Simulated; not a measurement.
# GeSe: the cost of one run

Method: DFT LDA+D3(BJ), scalar-relativistic, plane waves, PAW.

12 further runs of the same task are left out: 12 set aside as unsound or not needed.

## 1. Starting point

Symmetry: Fm-3m, No. 225, cubic system. The conventional cell has a = 5.443 Å, b = 5.443 Å, c = 5.443 Å, α = 90.00°, β = 90.00°, γ = 90.00°. Ge (site symmetry m-3m) is surrounded by 6 Se at 2.72 Å. Se (site symmetry m-3m) is surrounded by 6 Ge at 2.72 Å.

Structure file:

```cif
data_structure
_symmetry_space_group_name_H-M 'Fm-3m'
_symmetry_Int_Tables_number 225
_cell_length_a 5.4429
_cell_length_b 5.4429
_cell_length_c 5.4429
_cell_angle_alpha 90.000
_cell_angle_beta 90.000
_cell_angle_gamma 90.000
_cell_volume 161.25
loop_
_atom_site_label
_atom_site_type_symbol
_atom_site_symmetry_multiplicity
_atom_site_Wyckoff_symbol
_atom_site_fract_x
_atom_site_fract_y
_atom_site_fract_z
_atom_site_occupancy
Ge1 Ge 4 a 0.00000 0.00000 0.00000 1
Se1 Se 4 b 0.50000 0.00000 0.00000 1
```

It goes back to an entry of the Materials Project, which need not be the stable form.

It is the result of an earlier relaxation at this level (volume 20.16 Å³/atom; gap on the mesh: 0.42 eV).

## 2. The scan

The energy is mapped over two homogeneous strains (x along [1 0 0], y along [0 1 0], z along [0 0 1] of the conventional cell).

- normal strain along x: 9 values from −11.00 to 11.00 %
- normal strain along y: 9 values from −11.00 to 11.00 %

Nothing else is relaxed (symmetry fixes all fractional coordinates). Energies count from the relaxed crystal. Points are written as (first, second).

## 3. Point (−8.25 %, 8.25 %)

The input, input.yaml:

```yaml
crystal:
  lattice:
    - [0.0, 2.9459816833, 2.7214611393]
    - [2.4969405953, 0.0, 2.7214611393]
    - [2.4969405953, 2.9459816833, 0.0]
  atoms:
    - { symbol: Ge, position: [0.0, 0.0, 0.0] }
    - { symbol: Se, position: [0.5, 0.5, 0.5] }
basis:
  ecutwfc: 420
kpoints:
  mp_grid: { grid: [10, 10, 10] }
hamiltonian:
  xc: lda
  pseudopotentials: { kind: paw, paw: { folder: soft_1 } }
  dispersion: d3bj
scf:
  occupations: { method: gaussian, width: 0.05 }
output:
  forces: true
  stress: true
  eigenvalues: true
  write_density: true
  write_potential: true
  elf: true
  volumetric_format: npy
```

The run is started by

```sh
$ dft run input.yaml --threads 1 --pin off --max-ram 2048MiB --backend cpu --events-out ev --progress --plain --runs-dir out
```

Q: Estimate wall time and peak memory on 1 thread of Intel Xeon Platinum 8488C (Sapphire Rapids), shared host.

About 6.5 s, with a peak of 0.41 GiB.
